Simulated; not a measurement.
# MgO2: the cost of one run

Program: an electronic-structure code. Level of theory: DFT PBEsol, scalar-relativistic, plane waves, PAW. These are calculated values, not measurements.

### 1 The starting structure

Symmetry: R-3m, No. 166, trigonal system. Conventional cell: a = 3.210 Å, b = 3.210 Å, c = 10.482 Å, α = 90.00°, β = 90.00°, γ = 120.00°. Mg (site symmetry -3m) is surrounded by 6 O at 2.11 Å. O (site symmetry 3m) has 1 O at 1.49 Å and 3 Mg at 2.11 Å as nearest neighbours.

As a file:

```cif
data_structure
_symmetry_space_group_name_H-M 'P 1'
_symmetry_Int_Tables_number 1
_cell_length_a 6.0203
_cell_length_b 6.0203
_cell_length_c 6.0203
_cell_angle_alpha 90.300
_cell_angle_beta 106.199
_cell_angle_gamma 115.567
_cell_volume 187.02
loop_
_atom_site_label
_atom_site_type_symbol
_atom_site_fract_x
_atom_site_fract_y
_atom_site_fract_z
_atom_site_occupancy
Mg1 Mg 0.16667 0.50000 0.33333 1
Mg2 Mg 0.50000 0.50000 0.00000 1
Mg3 Mg 0.83333 0.50000 0.66667 1
Mg4 Mg 0.00000 0.00000 0.00000 1
Mg5 Mg 0.33333 0.00000 0.66667 1
Mg6 Mg 0.66667 0.00000 0.33333 1
O1 O 0.66692 0.28561 0.90505 1
O2 O 0.00025 0.28561 0.57171 1
O3 O 0.33358 0.28561 0.23838 1
O4 O 0.50025 0.78561 0.57171 1
O5 O 0.83358 0.78561 0.23838 1
O6 O 0.16692 0.78561 0.90505 1
O7 O 0.83308 0.21439 0.09495 1
O8 O 0.16642 0.21439 0.76162 1
O9 O 0.49975 0.21439 0.42829 1
O10 O 0.66642 0.71439 0.76162 1
O11 O 0.99975 0.71439 0.42829 1
O12 O 0.33308 0.71439 0.09495 1
```

It goes back to an entry of the Materials Project, which need not be the stable form.

No relaxation comes first: the listed cell is the starting point.

### 2 The perfect supercell on the trajectory's mesh

input.yaml

```yaml
crystal:
  lattice:
    - [-3.209522032, 3.7060368183, 3.4939788749]
    - [-3.209522032, -3.7060368183, -3.4939788749]
    - [1.604761016, -4.6325460229, 3.4939788749]
  atoms:
    - { symbol: Mg, position: [0.1666666667, 0.5, 0.3333333333] }
    - { symbol: Mg, position: [0.5, 0.5, 0.0] }
    - { symbol: Mg, position: [0.8333333333, 0.5, 0.6666666667] }
    - { symbol: Mg, position: [0.0, 0.0, 0.0] }
    - { symbol: Mg, position: [0.3333333333, 0.0, 0.6666666667] }
    - { symbol: Mg, position: [0.6666666667, 0.0, 0.3333333333] }
    - { symbol: O, position: [0.666917, 0.285607, 0.905048] }
    - { symbol: O, position: [0.0002503333, 0.285607, 0.5717146667] }
    - { symbol: O, position: [0.3335836667, 0.285607, 0.2383813333] }
    - { symbol: O, position: [0.5002503333, 0.785607, 0.5717146667] }
    - { symbol: O, position: [0.8335836667, 0.785607, 0.2383813333] }
    - { symbol: O, position: [0.166917, 0.785607, 0.905048] }
    - { symbol: O, position: [0.833083, 0.214393, 0.094952] }
    - { symbol: O, position: [0.1664163333, 0.214393, 0.7616186667] }
    - { symbol: O, position: [0.4997496667, 0.214393, 0.4282853333] }
    - { symbol: O, position: [0.6664163333, 0.714393, 0.7616186667] }
    - { symbol: O, position: [0.9997496667, 0.714393, 0.4282853333] }
    - { symbol: O, position: [0.333083, 0.714393, 0.094952] }
  symmetry: { detect: false }
basis:
  ecutwfc: 420
kpoints:
  mp_grid: { grid: [2, 2, 2], shift: [0.5, 0.5, 0.5] }
hamiltonian:
  xc: pbesol
scf:
  occupations: { method: gaussian, width: 0.1 }
output:
  forces: true
  stress: true
  eigenvalues: true
```

Command:

```
$ dft run input.yaml --threads 4 --pin off --max-ram 5120MiB --backend cpu --events-out ev --progress --plain --runs-dir out
```

What time and memory should one allow on 4 threads of Arm Neoverse N1, shared host?

About 3.2 s, with a peak of 0.6 GiB.
